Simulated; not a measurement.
# GaH3 (triplet): one geometry, many settings at distance Ga1–H2 = 2.886 Å

Aim: run GaH3 (triplet) at one geometry under a spread of methods and options, and see what each costs and gives.

Program: an electronic-structure code, Gaussian basis. Level of theory: the settings change from run to run. These are calculated values, not measurements.

13 further runs of the same task are left out: 9 that didn't finish, 4 set aside as unsound or not needed.

### Step 1. The system

The geometry derives from a PBE0/def2-TZVP stationary point (not a proven minimum). One bond is set to the value named and the two fragments are kept rigid. No spin-orbit coupling is included. The filled d shell of Ga may be among the frozen orbitals whatever the setting's name suggests; the logs give the count.

4 atoms, charge 0, spin multiplicity 3.

Atoms are counted from 1 here; the program's logs count them from 0.

Bond lengths: Ga1–H3 1.955 Å, Ga1–H4 1.955 Å, H3–H4 0.811 Å. Angles: H3–Ga1–H4 23.9°, Ga1–H3–H4 78.0°, Ga1–H4–H3 78.0°.

### Step 2. CCSD/def2-SVP

File in.yaml:

```yaml
crystal:
  periodic: [false, false, false]
  atoms:
    - {symbol: Ga, position_ang: [0.000000, 0.044849, -0.040055]}
    - {symbol: H, position_ang: [0.000000, -2.696309, -0.942855]}
    - {symbol: H, position_ang: [0.405418, -0.203035, 1.856821]}
    - {symbol: H, position_ang: [-0.405418, -0.203035, 1.856821]}
basis:
  gaussian: {orbitals: def2-SVP}
magnetization: {spin_polarized: true, initial_magnetization: 2}
hamiltonian: {xc: {name: PBE}}
correlation: {method: ccsd, electrons: all}
```

Run with:

```console
dft run in.yaml --threads 1 --pin off --events-out ev --progress --plain --max-ram 2393MiB
```

Standard output:

```text
Functional definition: PBE
  name "PBE"
  cite "Perdew, Burke & Ernzerhof, Phys. Rev. Lett. 77, 3865 (1996) doi:10.1103/PhysRevLett.77.3865"
  parent pbe
  parameter kappa = 0.804
  parameter beta = 0.06672455060314922
  exchange = pbe_x(kappa = kappa, mu = beta*pi^2/3)
  correlation = pbe_c(beta = beta)
474 factors; integrals over basis functions are off by at most 7.5e-4 eV
mean field evaluation 1: about -52406.1502 eV, gradient 1.6e1 eV
mean field evaluation 2: about -52406.1494 eV, gradient 1.6e1 eV
mean field evaluation 4: about -52407.1492 eV, gradient 1.4e0 eV
mean field evaluation 8: about -52407.1620 eV, gradient 3.4e-2 eV
mean field evaluation 16: about -52407.1620 eV, gradient 8.2e-6 eV
mean field evaluation 32: about -52406.1430 eV, gradient 2.9e0 eV
mean field -52407.16204108 eV, -1925.9276821594 hartree, gradient 8.2e-6 eV, S^2 2.004874; 4 other end points of the search recorded, 0 dependent functions left out
reference -52369.87540309 eV, -1924.5574234870 hartree; 18, 16 occupied and 29, 31 virtual orbitals, 474 factors
second order -7.16917840 eV of doubles, -0.54789754 eV of singles
cycle   1  -6.70344703 eV  change    9.6e-1 eV  update   1.1e-1
cycle   2  -7.20099165 eV  change   -5.0e-1 eV  update   4.1e-2
cycle   3  -7.25380930 eV  change   -5.3e-2 eV  update   1.3e-2
cycle   4  -7.25526863 eV  change   -1.5e-3 eV  update   4.8e-3
cycle   5  -7.25850671 eV  change   -3.2e-3 eV  update   2.9e-3
cycle   6  -7.25851292 eV  change   -6.2e-6 eV  update   2.0e-3
cycle   7  -7.25847396 eV  change    3.9e-5 eV  update   1.3e-3
cycle   8  -7.25940433 eV  change   -9.3e-4 eV  update   7.1e-4
cycle   9  -7.25937776 eV  change    2.7e-5 eV  update   3.0e-4
cycle  10  -7.25925680 eV  change    1.2e-4 eV  update   1.0e-4
cycle  11  -7.25931436 eV  change   -5.8e-5 eV  update   3.9e-5
cycle  12  -7.25926248 eV  change    5.2e-5 eV  update   1.9e-5
cycle  13  -7.25929815 eV  change   -3.6e-5 eV  update   1.0e-5
Total energy: -52377.13470124 eV, -1924.8241977734 hartree
```

Run time: 3.5 s. Hardware: 1 thread of Arm Neoverse V2, shared host.

From the report: ⟨S²⟩ of the determinant 2.005 (pure triplet: 2.00); correlation -7.2593 eV; T1 0.014; largest double amplitude 0.09. The orbitals are Kohn-Sham ones, so correlation energy and T1 don't compare with those on Hartree-Fock orbitals.

### Step 3. BCCD(T) on ROHF/def2-mTZVP

Edit in.yaml of step 2 so:

```diff
@@ -8,5 +8,4 @@
 basis:
-  gaussian: {orbitals: def2-SVP}
-magnetization: {spin_polarized: true, initial_magnetization: 2}
-hamiltonian: {xc: {name: PBE}}
-correlation: {method: ccsd, electrons: all}
+  gaussian: {orbitals: def2-mTZVP}
+magnetization: {spin_polarized: false, initial_magnetization: 2}
+correlation: {method: bccd_t, electrons: outside_noble_gas}
```

Same command.

Standard output:

```text
Functional definition: HF
  name "HF"
  cite "Fock, Z. Phys. 61, 126 (1930) doi:10.1007/BF01340294"
  parent pbe
  exchange = exact_x
  correlation = 0
440 factors; integrals over basis functions are off by at most 1.2e-3 eV
mean field evaluation 1: about -52375.9302 eV, gradient 7.6e0 eV
mean field evaluation 2: about -52375.9299 eV, gradient 7.6e0 eV
mean field evaluation 4: about -52376.9840 eV, gradient 2.0e0 eV
mean field evaluation 8: about -52376.9984 eV, gradient 4.3e-4 eV
mean field evaluation 16: about -52376.9992 eV, gradient 1.3e-1 eV
mean field evaluation 32: about -52369.8162 eV, gradient 5.2e0 eV
mean field evaluation 64: about -52376.2068 eV, gradient 7.6e-2 eV
mean field evaluation 96: about -52370.6747 eV, gradient 8.8e-1 eV
mean field evaluation 128: about -52376.2060 eV, gradient 2.0e-1 eV
mean field evaluation 160: about -52374.5224 eV, gradient 9.3e-2 eV
mean field evaluation 192: about -52374.5230 eV, gradient 7.6e-2 eV
mean field evaluation 224: about -52376.9984 eV, gradient 1.4e-2 eV
mean field evaluation 256: about -52370.6722 eV, gradient 1.8e-1 eV
mean field evaluation 288: about -52376.2069 eV, gradient 1.0e-6 eV
mean field -52376.99836041 eV, -1924.8191873405 hartree, gradient 2.7e-6 eV, S^2 2.000000; 9 other end points of the search recorded, 0 dependent functions left out
mean field evaluation 320: about -52376.2920 eV, gradient 2.3e-4 eV
determinant -52376.99836041 eV, -1924.8191873405 hartree, with singles and doubles -52379.17334496 eV, -1924.8991165483 hartree
determinant -52376.20690551 eV, -1924.7901019092 hartree, with singles and doubles -52378.38402450 eV, -1924.8701095566 hartree
determinant -52374.52258776 eV, -1924.7282043739 hartree, with singles and doubles -52376.82369368 eV, -1924.8127684566 hartree
14 core orbitals not correlated: weight in the atoms' cores, before any rotation towards them, 0.998 or more for the frozen orbitals, at most 0.002 for the correlated occupied ones
reference -52376.99836041 eV, -1924.8191873405 hartree; 4, 2 occupied and 27, 29 virtual orbitals, 440 factors
second order -1.53147153 eV of doubles, -0.04513753 eV of singles
cycle   1  -2.15591701 eV  change   -6.5e-2 eV  update   1.3e-2
cycle   2  -2.15866507 eV  change   -2.7e-3 eV  update   4.2e-3
cycle   3  -2.16000734 eV  change   -1.3e-3 eV  update   2.3e-3
cycle   4  -2.16005639 eV  change   -4.9e-5 eV  update   1.4e-3
cycle   5  -2.15997184 eV  change    8.5e-5 eV  update   7.6e-4
cycle   6  -2.16019956 eV  change   -2.3e-4 eV  update   3.8e-4
cycle   7  -2.16043477 eV  change   -2.4e-4 eV  update   2.4e-4
cycle   8  -2.16050623 eV  change   -7.1e-5 eV  update   1.2e-4
cycle   9  -2.16052424 eV  change   -1.8e-5 eV  update   5.0e-5
cycle  10  -2.16054104 eV  change   -1.7e-5 eV  update   2.5e-5
cycle  11  -2.16054699 eV  change   -6.0e-6 eV  update   1.2e-5
cycle  12  -2.16054633 eV  change    6.6e-7 eV  update   4.5e-6
perturbative correction -0.03888993 eV, -0.0014291784 hartree
Total energy: -52379.19779667 eV, -1924.9000151321 hartree
```

Wall time 2.3 s (1 thread of Arm Neoverse V2, shared host).

From the report: correlation -2.1994 eV; largest double amplitude 0.09.

### Step 4. BCCD(T) on ROHF/cc-pVDZ

Edit in.yaml of step 3 so:

```diff
@@ -8,4 +8,4 @@
 basis:
-  gaussian: {orbitals: def2-mTZVP}
+  gaussian: {orbitals: cc-pVDZ}
 magnetization: {spin_polarized: false, initial_magnetization: 2}
-correlation: {method: bccd_t, electrons: outside_noble_gas}
+correlation: {method: bccd_t, electrons: all}
```

Same command.

Standard output:

```text
Functional definition: HF
  name "HF"
  cite "Fock, Z. Phys. 61, 126 (1930) doi:10.1007/BF01340294"
  parent pbe
  exchange = exact_x
  correlation = 0
452 factors; integrals over basis functions are off by at most 9.8e-4 eV
mean field evaluation 1: about -52375.3189 eV, gradient 7.4e0 eV
mean field evaluation 2: about -52375.3317 eV, gradient 7.4e0 eV
mean field evaluation 4: about -52376.2927 eV, gradient 6.5e-1 eV
mean field evaluation 8: about -52376.2976 eV, gradient 8.0e-2 eV
mean field evaluation 16: about -52376.1785 eV, gradient 2.9e0 eV
mean field evaluation 32: about -52375.5090 eV, gradient 4.8e-4 eV
mean field evaluation 64: about -52376.2974 eV, gradient 1.4e-1 eV
mean field evaluation 96: about -52369.9009 eV, gradient 4.7e0 eV
mean field evaluation 128: about -52367.2336 eV, gradient 2.3e-2 eV
mean field evaluation 160: about -52367.6930 eV, gradient 1.0e1 eV
mean field evaluation 192: about -52373.7616 eV, gradient 1.8e-2 eV
mean field evaluation 224: about -52376.2956 eV, gradient 2.2e-1 eV
mean field evaluation 256: about -52373.7614 eV, gradient 1.1e-1 eV
mean field evaluation 288: about -52375.4958 eV, gradient 6.7e-2 eV
mean field -52376.29773237 eV, -1924.7934397348 hartree, gradient 3.9e-6 eV, S^2 2.000000; 8 other end points of the search recorded, 0 dependent functions left out
mean field evaluation 320: about -52375.5920 eV, gradient 2.6e-3 eV
determinant -52376.29773237 eV, -1924.7934397348 hartree, with singles and doubles -52379.39931726 eV, -1924.9074208774 hartree
determinant -52375.50904630 eV, -1924.7644560564 hartree, with singles and doubles -52378.58274716 eV, -1924.8774124797 hartree
determinant -52373.76161228 eV, -1924.7002390404 hartree, with singles and doubles -52376.97600431 eV, -1924.8183657690 hartree
reference -52376.29773237 eV, -1924.7934397348 hartree; 18, 16 occupied and 24, 26 virtual orbitals, 452 factors
second order -2.43958455 eV of doubles, -0.04810812 eV of singles
cycle   1  -3.09878798 eV  change    2.8e-3 eV  update   5.0e-3
cycle   2  -3.09636860 eV  change    2.4e-3 eV  update   2.7e-3
cycle   3  -3.09608930 eV  change    2.8e-4 eV  update   1.9e-3
cycle   4  -3.09607225 eV  change    1.7e-5 eV  update   1.0e-3
cycle   5  -3.09680483 eV  change   -7.3e-4 eV  update   5.5e-4
cycle   6  -3.09688771 eV  change   -8.3e-5 eV  update   2.9e-4
cycle   7  -3.09708233 eV  change   -1.9e-4 eV  update   1.7e-4
cycle   8  -3.09710445 eV  change   -2.2e-5 eV  update   7.5e-5
cycle   9  -3.09708679 eV  change    1.8e-5 eV  update   3.6e-5
perturbative correction -0.10169189 eV, -0.0037371081 hartree
Total energy: -52379.49651105 eV, -1924.9109926833 hartree
```

It took 6.5 s on 1 thread of Arm Neoverse V2, shared host.

From the report: correlation -3.1988 eV; largest double amplitude 0.09.

### Step 5. NEVPT2(6,8)/cc-pVDZ

Edit in.yaml of step 4 so:

```diff
@@ -10,2 +10,3 @@
 magnetization: {spin_polarized: false, initial_magnetization: 2}
-correlation: {method: bccd_t, electrons: all}
+correlation: {method: sc_nevpt2, electrons: outside_noble_gas, active_space: {window: {electrons: 6, orbitals: 8}, states: [{multiplicity: 3, weights: [0.5, 1, 1, 0.5]}, {multiplicity: 5, weights: [1]}], root: 1}}
+accuracy: high
```

The command is unchanged.

Standard output:

```text
Functional definition: HF
  name "HF"
  cite "Fock, Z. Phys. 61, 126 (1930) doi:10.1007/BF01340294"
  parent pbe
  exchange = exact_x
  correlation = 0
853 factors; integrals over basis functions are off by at most 4.4e-9 eV
mean field evaluation 1: about -52375.3173 eV, gradient 7.4e0 eV
mean field evaluation 2: about -52375.3313 eV, gradient 7.4e0 eV
mean field evaluation 4: about -52376.2929 eV, gradient 6.5e-1 eV
mean field evaluation 8: about -52376.2977 eV, gradient 8.0e-2 eV
mean field evaluation 16: about -52365.0685 eV, gradient 2.3e1 eV
mean field evaluation 32: about -52375.5091 eV, gradient 2.3e-8 eV
mean field evaluation 64: about -52376.2975 eV, gradient 1.4e-1 eV
mean field -52376.29782953 eV, -1924.7934433054 hartree, gradient 7.9e-8 eV, S^2 2.000000; 7 other end points of the search recorded, 0 dependent functions left out
reference -52376.29782953 eV, -1924.7934433054 hartree; 18, 16 occupied and 24, 26 virtual orbitals, 853 factors
state -52377.40220794 eV, -1924.8340284635 hartree
state -52376.61658099 eV, -1924.8051572056 hartree
state -52375.20554793 eV, -1924.7533026969 hartree
state -52375.07224643 eV, -1924.7484039571 hartree
state -52377.40220794 eV, -1924.8340284635 hartree; corrected -52378.37606970 eV, -1924.8698172230 hartree
state -52376.61658099 eV, -1924.8051572056 hartree; corrected -52377.55594883 eV, -1924.8396783370 hartree
state -52375.20554793 eV, -1924.7533026969 hartree; corrected -52375.87107844 eV, -1924.7777604923 hartree
state -52375.07224643 eV, -1924.7484039571 hartree; corrected -52375.94285431 eV, -1924.7803982066 hartree
state -52374.45196409 eV, -1924.7256090016 hartree
state -52374.45196409 eV, -1924.7256090016 hartree; corrected -52375.01259555 eV, -1924.7462118279 hartree
Total energy: -52377.55594883 eV, -1924.8396783370 hartree
```

It took 17 s on 1 thread of Arm Neoverse V2, shared host.


### Step 6. The runs in one table

| level | correlated | functions | energy (eV) | time |
| --- | --- | --- | --- | --- |
| CCSD/def2-SVP (on PBE orbitals) | all | 47 | -52377.1347 | 3.5 s |
| BCCD(T) on ROHF/def2-mTZVP | outside noble gas | 45 | -52379.1978 | 2.3 s |
| BCCD(T) on ROHF/cc-pVDZ | all | 42 | -52379.4965 | 6.5 s |
| NEVPT2(6,8)/cc-pVDZ (excited root 1 of an average) | outside noble gas | 42 | -52377.5559 | 17 s |

### Step 7. What came out

| quantity | value |
| --- | --- |
| runs | 4 |
| quickest | BCCD(T) on ROHF/def2-mTZVP, 2.3 s |
| slowest | NEVPT2(6,8)/cc-pVDZ (excited root 1 of an average), 17 s |

Total energies in different bases, with other cores or another treatment of relativity can't be set against each other. NEVPT2(6,8)/cc-pVDZ (excited root 1 of an average) took 7 times as long as BCCD(T) on ROHF/def2-mTZVP; the jobs differ in more than the method.
